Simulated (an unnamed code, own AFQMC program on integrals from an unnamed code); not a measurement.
# The iron atom (quintet): AFQMC on the coupled-cluster ladder, def2-SVP

Aim: compute the iron atom (quintet) with auxiliary-field quantum Monte Carlo on the same integrals as coupled cluster, and set the energies side by side.

Method: def2-SVP, frozen cores; program: unnamed code, Gaussian basis, and an in-house AFQMC program on its integrals; all values are calculated.

Plan: Full CI; PBE (unrestricted); CCSD(T) on UHF; r2SCAN (unrestricted); PBE0 (unrestricted); B3LYP (unrestricted); wB97M-V (unrestricted); B2PLYP (unrestricted); Full CI; Full CI (septet); CCSDT(Q) on UHF; CCSDTQ on UHF; Phaseless AFQMC, CISD trial on UHF; Phaseless AFQMC, single-determinant trial on UHF; Free-projection AFQMC, CISD trial on UHF.

### Step 1. The atom

A free atom, in its lowest state of this spin that the program finds.

1 atom, charge 0, spin multiplicity 5.

### Step 2. Full CI

Contents of in.yaml:

```yaml
crystal:
  periodic: [false, false, false]
  atoms:
    - {symbol: Fe, position_ang: [0.000000, 0.000000, 0.000000]}
basis:
  gaussian: {orbitals: def2-SVP}
magnetization: {spin_polarized: false, initial_magnetization: 4}
correlation: {method: fci, electrons: outside_noble_gas}
```

Started as:

```bash
$ dft run in.yaml --threads 1 --pin off --events-out ev --progress --plain --max-ram 24576MiB --backend cuda --devices 0, --max-vram 18GiB
```

Output, cut to the lines that bear on the results:

```text
Functional definition: HF
  name "HF"
  cite "Fock, Z. Phys. 61, 126 (1930) doi:10.1007/BF01340294"
  parent pbe
[...]
322 factors; integrals over basis functions are off by at most 3.4e-8 eV
[...]
mean field -34347.74312697 eV, -1262.2562781797 hartree, gradient 6.2e-7 eV, S^2 6.000000; 13 other end points of the search recorded, 0 dependent functions left out
[...]
determinant -34347.74312697 eV, -1262.2562781797 hartree, with singles and doubles -34351.08065086 eV, -1262.3789299205 hartree
determinant -34347.74285193 eV, -1262.2562680720 hartree, with singles and doubles -34351.08069233 eV, -1262.3789314443 hartree
determinant -34345.28784189 eV, -1262.1660481172 hartree, with singles and doubles -34349.07417324 eV, -1262.3051932280 hartree
determinant -34344.90933796 eV, -1262.1521383544 hartree, with singles and doubles -34348.85676975 eV, -1262.2972037968 hartree
determinant -34347.74312697 eV, -1262.2562781797 hartree, with singles and doubles -34351.08052002 eV, -1262.3789251121 hartree
determinant -34347.74285193 eV, -1262.2562680720 hartree, with singles and doubles -34351.08058652 eV, -1262.3789275558 hartree
9 core orbitals not correlated: weight in the atoms' cores, before any rotation towards them, 1.000 or more for the frozen orbitals, at most 0.000 for the correlated occupied ones
reference -34347.74312697 eV, -1262.2562781797 hartree; 6, 2 occupied and 16, 20 virtual orbitals, 322 factors
state -34351.16329890 eV, -1262.3819671799 hartree
9 core orbitals not correlated: weight in the atoms' cores, before any rotation towards them, 1.000 or more for the frozen orbitals, at most 0.000 for the correlated occupied ones
state -34351.16336577 eV, -1262.3819696373 hartree
Total energy: -34351.16336577 eV, -1262.3819696373 hartree
```

Wall time 68 s (1 × NVIDIA H100 80GB HBM3 with 1 thread of AMD EPYC 7R13 (Zen 3), shared host); peak host memory 1.5 GiB.

From the report: 2,155,431 determinants, symmetry Ag.

### Step 3. PBE (unrestricted)

Contents of in.yaml:

```yaml
crystal:
  periodic: [false, false, false]
  atoms:
    - {symbol: Fe, position_ang: [0.000000, 0.000000, 0.000000]}
basis:
  gaussian: {orbitals: def2-SVP}
magnetization: {spin_polarized: true, initial_magnetization: 4}
hamiltonian: {xc: {name: PBE}}
output: {orbitals: {seedname: orbitals}}
```

Started as:

```bash
$ dft run in.yaml --threads 1 --pin off --events-out ev --progress --plain --max-ram 8192MiB --backend cpu
```

Output, cut to the lines that bear on the results:

```text
Functional definition: PBE
  name "PBE"
  cite "Perdew, Burke & Ernzerhof, Phys. Rev. Lett. 77, 3865 (1996) doi:10.1103/PhysRevLett.77.3865"
  parent pbe
[...]
352 factors; their error is unknown
[...]
mean field -34374.11407708 eV, -1263.2253927215 hartree, gradient 9.6e-6 eV, S^2 6.006068; 11 other end points of the search recorded, 0 dependent functions left out
reference -34374.11410556 eV, -1263.2253937681 hartree; 15, 11 occupied and 16, 20 virtual orbitals, 352 factors
Total energy: -34374.11410556 eV, -1263.2253937681 hartree
```

It took 5.5 s on 1 thread of AMD EPYC 7R13 (Zen 3), shared host; peak memory 1.5 GiB.

From the report: ⟨S²⟩ of the determinant 6.006 (pure quintet: 6.00).

### Step 4. CCSD(T) on UHF

in.yaml: that of step 3 with these lines changed.

```diff
@@ -7,3 +7,2 @@
 magnetization: {spin_polarized: true, initial_magnetization: 4}
-hamiltonian: {xc: {name: PBE}}
-output: {orbitals: {seedname: orbitals}}
+correlation: {method: ccsd_t, electrons: outside_noble_gas, hamiltonian_folder: ham}
```

Started as:

```bash
$ dft run in.yaml --threads 1 --pin off --events-out ev --progress --plain --max-ram 24576MiB --backend cuda --devices 0, --max-vram 18GiB
```

Output, cut to the lines that bear on the results:

```text
Functional definition: HF
  name "HF"
  cite "Fock, Z. Phys. 61, 126 (1930) doi:10.1007/BF01340294"
  parent pbe
[...]
237 factors; integrals over basis functions are off by at most 1.4e-4 eV
[...]
mean field -34347.86052914 eV, -1262.2605926298 hartree, gradient 1.2e-10 eV, S^2 6.014756; 16 other end points of the search recorded, 0 dependent functions left out
determinant -34347.86052914 eV, -1262.2605926298 hartree, with singles and doubles -34351.13608195 eV, -1262.3809669752 hartree
determinant -34345.40253660 eV, -1262.1702630702 hartree, with singles and doubles -34349.16387300 eV, -1262.3084896334 hartree
determinant -34345.40253614 eV, -1262.1702630531 hartree, with singles and doubles -34349.16386162 eV, -1262.3084892150 hartree
determinant -34345.00877491 eV, -1262.1557925947 hartree, with singles and doubles -34348.92789006 eV, -1262.2998174202 hartree
9 core orbitals not correlated: weight in the atoms' cores, before any rotation towards them, 1.000 or more for the frozen orbitals, at most 0.000 for the correlated occupied ones
reference -34347.86052914 eV, -1262.2605926298 hartree; 6, 2 occupied and 16, 20 virtual orbitals, 237 factors
second order -2.85953125 eV of doubles, -0.00000000 eV of singles
cycle   1  -3.27521375 eV  change    3.4e-4 eV  update   6.1e-4
[...]
cycle   7  -3.27531521 eV  change    1.4e-6 eV  update   1.5e-6
perturbative correction -0.07460446 eV, -0.0027416634 hartree
Total energy: -34351.21044881 eV, -1262.3836999069 hartree
```

Run time: 10 s. Hardware: 1 × NVIDIA H100 80GB HBM3 with 1 thread of AMD EPYC 7R13 (Zen 3), shared host; peak host memory 1.5 GiB.

From the report: ⟨S²⟩ of the determinant 6.015 (pure quintet: 6.00); correlation -3.3499 eV; T1 0.016; largest double amplitude 0.13.

This run also writes the integrals to the folder ham.

### Step 5. r2SCAN (unrestricted)

in.yaml: that of step 4 with these lines changed.

```diff
@@ -7,2 +7,2 @@
 magnetization: {spin_polarized: true, initial_magnetization: 4}
-correlation: {method: ccsd_t, electrons: outside_noble_gas, hamiltonian_folder: ham}
+hamiltonian: {xc: {name: r2SCAN}}
```

Started as:

```bash
$ dft run in.yaml --threads 1 --pin off --events-out ev --progress --plain --max-ram 8192MiB --backend cpu
```

Output, cut to the lines that bear on the results:

```text
Functional definition: r2SCAN
  name "r2SCAN"
  cite "Furness, Kaplan, Ning, Perdew & Sun, J. Phys. Chem. Lett. 11, 8208 (2020) doi:10.1021/acs.jpclett.0c02405"
  cite "Furness, Kaplan, Ning, Perdew & Sun, J. Phys. Chem. Lett. 11, 9248 (2020) doi:10.1021/acs.jpclett.0c03077"
  parent r2scan
[...]
352 factors; their error is unknown
[...]
mean field -34380.24929918 eV, -1263.4508579748 hartree, gradient 1.2e-5 eV, S^2 6.012146; 12 other end points of the search recorded, 0 dependent functions left out
reference -34380.24932426 eV, -1263.4508588966 hartree; 15, 11 occupied and 16, 20 virtual orbitals, 352 factors
Total energy: -34380.24932426 eV, -1263.4508588966 hartree
```

It took 12 s on 1 thread of AMD EPYC 7R13 (Zen 3), shared host; peak memory 1.5 GiB.

From the report: ⟨S²⟩ of the determinant 6.012 (pure quintet: 6.00).

### Step 6. PBE0 (unrestricted)

in.yaml: that of step 5 with these lines changed.

```diff
@@ -7,2 +7,3 @@
 magnetization: {spin_polarized: true, initial_magnetization: 4}
-hamiltonian: {xc: {name: r2SCAN}}
+hamiltonian: {xc: {name: PBE0}}
+output: {orbitals: {seedname: orbitals}}
```

Launched as before.

Output, cut to the lines that bear on the results:

```text
Functional definition: PBE0
  name "PBE0"
  cite "Adamo & Barone, J. Chem. Phys. 110, 6158 (1999) doi:10.1063/1.478522"
  cite "Perdew, Burke & Ernzerhof, Phys. Rev. Lett. 77, 3865 (1996) doi:10.1103/PhysRevLett.77.3865"
  parent pbe
[...]
237 factors; integrals over basis functions are off by at most 1.4e-4 eV
[...]
mean field -34375.03577969 eV, -1263.2592646674 hartree, gradient 2.8e-6 eV, S^2 6.007484; 4 other end points of the search recorded, 0 dependent functions left out
reference -34375.03580206 eV, -1263.2592654897 hartree; 15, 11 occupied and 16, 20 virtual orbitals, 237 factors
Total energy: -34375.03580206 eV, -1263.2592654897 hartree
```

Wall time 1.8 s (1 thread of AMD EPYC 7R13 (Zen 3), shared host); peak memory 1.5 GiB.

From the report: ⟨S²⟩ of the determinant 6.007 (pure quintet: 6.00).

### Step 7. B3LYP (unrestricted)

in.yaml: that of step 6 with these lines changed.

```diff
@@ -7,3 +7,2 @@
 magnetization: {spin_polarized: true, initial_magnetization: 4}
-hamiltonian: {xc: {name: PBE0}}
-output: {orbitals: {seedname: orbitals}}
+hamiltonian: {xc: {name: B3LYP}}
```

The command is unchanged.

Output, cut to the lines that bear on the results:

```text
Functional definition: B3LYP
  name "B3LYP"
  cite "Stephens, Devlin, Chabalowski & Frisch, J. Phys. Chem. 98, 11623 (1994) doi:10.1021/j100096a001"
  cite "Becke, Phys. Rev. A 38, 3098 (1988) doi:10.1103/PhysRevA.38.3098"
  cite "Lee, Yang & Parr, Phys. Rev. B 37, 785 (1988) doi:10.1103/PhysRevB.37.785"
  cite "Vosko, Wilk & Nusair, Can. J. Phys. 58, 1200 (1980) doi:10.1139/p80-159"
[...]
237 factors; integrals over basis functions are off by at most 1.4e-4 eV
[...]
mean field -34382.07002923 eV, -1263.5177685703 hartree, gradient 1.5e-6 eV, S^2 6.004938; 5 other end points of the search recorded, 0 dependent functions left out
reference -34382.07018054 eV, -1263.5177741308 hartree; 15, 11 occupied and 16, 20 virtual orbitals, 237 factors
Total energy: -34382.07018054 eV, -1263.5177741308 hartree
```

It took 2.7 s on 1 thread of AMD EPYC 7R13 (Zen 3), shared host; peak memory 1.5 GiB.

From the report: ⟨S²⟩ of the determinant 6.005 (pure quintet: 6.00).

### Step 8. wB97M-V (unrestricted)

in.yaml: that of step 7 with these lines changed.

```diff
@@ -7,2 +7,3 @@
 magnetization: {spin_polarized: true, initial_magnetization: 4}
-hamiltonian: {xc: {name: B3LYP}}
+hamiltonian: {xc: {name: wB97M-V}}
+output: {orbitals: {seedname: orbitals}}
```

The command is unchanged.

Output, cut to the lines that bear on the results:

```text
Functional definition: wB97M-V
  name "wB97M-V"
  cite "Mardirossian & Head-Gordon, J. Chem. Phys. 144, 214110 (2016) doi:10.1063/1.4952647"
  cite "Becke, J. Chem. Phys. 107, 8554 (1997) doi:10.1063/1.475007"
  cite "Vydrov & Van Voorhis, J. Chem. Phys. 133, 244103 (2010) doi:10.1063/1.3521275"
  # Of w^i u^j: cxij and so on, Table III.
[...]
  gx(w, u) = 1 - cx + cx01*u + cx10*w
  gss(w, u) = css00 + css04*u^4 + css10*w + css20*w^2 + css43*w^4*u^3
  gos(w, u) = cos00 + cos10*w + (cos20 + cos21*u)*w^2 + (cos60 + cos61*u)*w^6
[...]
      + integral(e_c_pw_mod_opposite_spin*gos(b97_w_opposite, b97_u_opposite)) + vv10(b, c)
237 factors; integrals over basis functions are off by at most 1.4e-4 eV
44 factors; integrals over basis functions are off by at most 9.4e-4 eV
[...]
mean field -34379.24456518 eV, -1263.4139346813 hartree, gradient 5.0e-6 eV, S^2 6.003691; 4 other end points of the search recorded, 0 dependent functions left out
reference -34379.24459851 eV, -1263.4139359062 hartree; 15, 11 occupied and 16, 20 virtual orbitals, 237 factors
Total energy: -34379.24459851 eV, -1263.4139359062 hartree
```

Wall time 6 s (1 thread of AMD EPYC 7R13 (Zen 3), shared host); peak memory 1.5 GiB.

From the report: ⟨S²⟩ of the determinant 6.004 (pure quintet: 6.00).

### Step 9. B2PLYP (unrestricted)

in.yaml: that of step 8 with these lines changed.

```diff
@@ -7,3 +7,3 @@
 magnetization: {spin_polarized: true, initial_magnetization: 4}
-hamiltonian: {xc: {name: wB97M-V}}
-output: {orbitals: {seedname: orbitals}}
+hamiltonian: {xc: {name: B2PLYP}}
+correlation: {electrons: outside_noble_gas}
```

Same command.

Output, cut to the lines that bear on the results:

```text
Functional definition: B2PLYP
  name "B2PLYP"
  cite "Grimme, J. Chem. Phys. 124, 034108 (2006) doi:10.1063/1.2148954"
  cite "Becke, Phys. Rev. A 38, 3098 (1988) doi:10.1103/PhysRevA.38.3098"
  cite "Lee, Yang & Parr, Phys. Rev. B 37, 785 (1988) doi:10.1103/PhysRevB.37.785"
[...]
237 factors; integrals over basis functions are off by at most 1.4e-4 eV
[...]
mean field -34372.23235019 eV, -1263.1562405336 hartree, gradient 1.1e-6 eV, S^2 6.006820; 4 other end points of the search recorded, 0 dependent functions left out
9 core orbitals not correlated: weight in the atoms' cores, before any rotation towards them, 1.000 or more for the frozen orbitals, at most 0.000 for the correlated occupied ones
reference -34372.23244293 eV, -1263.1562439416 hartree; 6, 2 occupied and 16, 20 virtual orbitals, 237 factors
second order -3.48874287 eV of doubles, -0.00000000 eV of singles
Total energy: -34373.17440350 eV, -1263.1908603543 hartree
```

It took 3.6 s on 1 thread of AMD EPYC 7R13 (Zen 3), shared host; peak memory 1.5 GiB.

From the report: ⟨S²⟩ of the determinant 6.007 (pure quintet: 6.00).

### Step 10. Full CI

Contents of in.yaml:

```yaml
hamiltonian:
  integrals:
    folder: ../ham
correlation: {method: fci}
```

Started as:

```bash
$ dft run in.yaml --threads 1 --pin off --events-out ev --progress --plain --max-ram 24576MiB --backend cuda --devices 0, --max-vram 18GiB
```

Output:

```text
Functional definition: HF
  name "HF"
  cite "Fock, Z. Phys. 61, 126 (1930) doi:10.1007/BF01340294"
  parent pbe
  exchange = exact_x
  correlation = 0
reference -34347.86052914 eV, -1262.2605926298 hartree; 6, 2 occupied and 16, 20 virtual orbitals, 237 factors
state -34351.21754962 eV, -1262.3839608569 hartree
Total energy: -34351.21754962 eV, -1262.3839608569 hartree
```

Run time: 38 s. Hardware: 1 × NVIDIA H100 80GB HBM3 with 1 thread of AMD EPYC 7R13 (Zen 3), shared host; peak host memory 1.5 GiB.

From the report: 2,155,431 determinants.

### Step 11. Full CI (septet)

Contents of in.yaml:

```yaml
crystal:
  periodic: [false, false, false]
  atoms:
    - {symbol: Fe, position_ang: [0.000000, 0.000000, 0.000000]}
basis:
  gaussian: {orbitals: def2-SVP}
magnetization: {spin_polarized: false, initial_magnetization: 6}
correlation: {method: fci, electrons: outside_noble_gas}
```

Launched as before.

Output, cut to the lines that bear on the results:

```text
Functional definition: HF
  name "HF"
  cite "Fock, Z. Phys. 61, 126 (1930) doi:10.1007/BF01340294"
  parent pbe
[...]
322 factors; integrals over basis functions are off by at most 3.4e-8 eV
[...]
mean field -34345.46624374 eV, -1262.1726042642 hartree, gradient 1.9e-6 eV, S^2 12.000000; 18 other end points of the search recorded, 0 dependent functions left out
[...]
determinant -34345.46624374 eV, -1262.1726042642 hartree, with singles and doubles -34347.99099982 eV, -1262.2653873390 hartree
determinant -34344.94473631 eV, -1262.1534392198 hartree, with singles and doubles -34347.43574660 eV, -1262.2449821595 hartree
determinant -34342.94152313 eV, -1262.0798224933 hartree, with singles and doubles -34345.29554763 eV, -1262.1663312980 hartree
9 core orbitals not correlated: weight in the atoms' cores, before any rotation towards them, 1.000 or more for the frozen orbitals, at most 0.000 for the correlated occupied ones
reference -34345.46624374 eV, -1262.1726042642 hartree; 7, 1 occupied and 15, 21 virtual orbitals, 322 factors
state -34348.18196074 eV, -1262.2724050234 hartree
Total energy: -34348.18196074 eV, -1262.2724050234 hartree
```

Run time: 30 s. Hardware: 1 × NVIDIA H100 80GB HBM3 with 1 thread of AMD EPYC 7R13 (Zen 3), shared host; peak host memory 1.5 GiB.

From the report: 468,480 determinants, symmetry Au.

### Step 12. CCSDT(Q) on UHF

Contents of in.yaml:

```yaml
crystal:
  periodic: [false, false, false]
  atoms:
    - {symbol: Fe, position_ang: [0.000000, 0.000000, 0.000000]}
basis:
  gaussian: {orbitals: def2-SVP}
magnetization: {spin_polarized: true, initial_magnetization: 4}
correlation: {method: ccsdt_q, electrons: outside_noble_gas}
```

Launched as before.

Output, cut to the lines that bear on the results:

```text
Functional definition: HF
  name "HF"
  cite "Fock, Z. Phys. 61, 126 (1930) doi:10.1007/BF01340294"
  parent pbe
[...]
322 factors; integrals over basis functions are off by at most 3.4e-8 eV
[...]
mean field -34347.86053337 eV, -1262.2605927851 hartree, gradient 2.4e-10 eV, S^2 6.014756; 16 other end points of the search recorded, 0 dependent functions left out
determinant -34347.86053337 eV, -1262.2605927851 hartree, with singles and doubles -34351.13609367 eV, -1262.3809674060 hartree
determinant -34345.40253686 eV, -1262.1702630798 hartree, with singles and doubles -34349.16388138 eV, -1262.3084899412 hartree
determinant -34345.40253640 eV, -1262.1702630626 hartree, with singles and doubles -34349.16386995 eV, -1262.3084895213 hartree
determinant -34345.00877505 eV, -1262.1557925999 hartree, with singles and doubles -34348.92789800 eV, -1262.2998177120 hartree
9 core orbitals not correlated: weight in the atoms' cores, before any rotation towards them, 1.000 or more for the frozen orbitals, at most 0.000 for the correlated occupied ones
reference -34347.86053337 eV, -1262.2605927851 hartree; 6, 2 occupied and 16, 20 virtual orbitals, 322 factors
second order -2.85953994 eV of doubles, -0.00000000 eV of singles
cycle   1  -3.10531449 eV  change   -2.5e-1 eV  update   6.7e-2
[...]
cycle  17  -3.36009661 eV  change   -4.1e-7 eV  update   7.9e-7
perturbative correction 0.00278701 eV, 0.0001024209 hartree
Total energy: -34351.21784296 eV, -1262.3839716371 hartree
```

It took 7.5 s on 1 × NVIDIA H100 80GB HBM3 with 1 thread of AMD EPYC 7R13 (Zen 3), shared host; peak host memory 1.5 GiB.

From the report: ⟨S²⟩ of the determinant 6.015 (pure quintet: 6.00); correlation -3.3573 eV; T1 0.017; largest double amplitude 0.14.

### Step 13. CCSDTQ on UHF

in.yaml: that of step 12 with these lines changed.

```diff
@@ -7,2 +7,2 @@
 magnetization: {spin_polarized: true, initial_magnetization: 4}
-correlation: {method: ccsdt_q, electrons: outside_noble_gas}
+correlation: {method: ccsdtq, electrons: outside_noble_gas}
```

Launched as before.

Output, cut to the lines that bear on the results:

```text
Functional definition: HF
  name "HF"
  cite "Fock, Z. Phys. 61, 126 (1930) doi:10.1007/BF01340294"
  parent pbe
[...]
322 factors; integrals over basis functions are off by at most 3.4e-8 eV
[...]
mean field -34347.86053337 eV, -1262.2605927851 hartree, gradient 2.4e-10 eV, S^2 6.014756; 16 other end points of the search recorded, 0 dependent functions left out
determinant -34347.86053337 eV, -1262.2605927851 hartree, with singles and doubles -34351.13609367 eV, -1262.3809674060 hartree
determinant -34345.40253686 eV, -1262.1702630798 hartree, with singles and doubles -34349.16388138 eV, -1262.3084899412 hartree
determinant -34345.40253640 eV, -1262.1702630626 hartree, with singles and doubles -34349.16386995 eV, -1262.3084895213 hartree
determinant -34345.00877505 eV, -1262.1557925999 hartree, with singles and doubles -34348.92789800 eV, -1262.2998177120 hartree
9 core orbitals not correlated: weight in the atoms' cores, before any rotation towards them, 1.000 or more for the frozen orbitals, at most 0.000 for the correlated occupied ones
reference -34347.86053337 eV, -1262.2605927851 hartree; 6, 2 occupied and 16, 20 virtual orbitals, 322 factors
second order -2.85953994 eV of doubles, -0.00000000 eV of singles
cycle   1  -3.10531449 eV  change   -2.5e-1 eV  update   6.7e-2
[...]
cycle  19  -3.35752160 eV  change   -4.0e-7 eV  update   7.4e-7
Total energy: -34351.21805497 eV, -1262.3839794283 hartree
```

It took 14 s on 1 × NVIDIA H100 80GB HBM3 with 1 thread of AMD EPYC 7R13 (Zen 3), shared host; peak host memory 1.5 GiB.

From the report: ⟨S²⟩ of the determinant 6.015 (pure quintet: 6.00); correlation -3.3575 eV; T1 0.017; largest double amplitude 0.14.

[end of part 1 of 2]
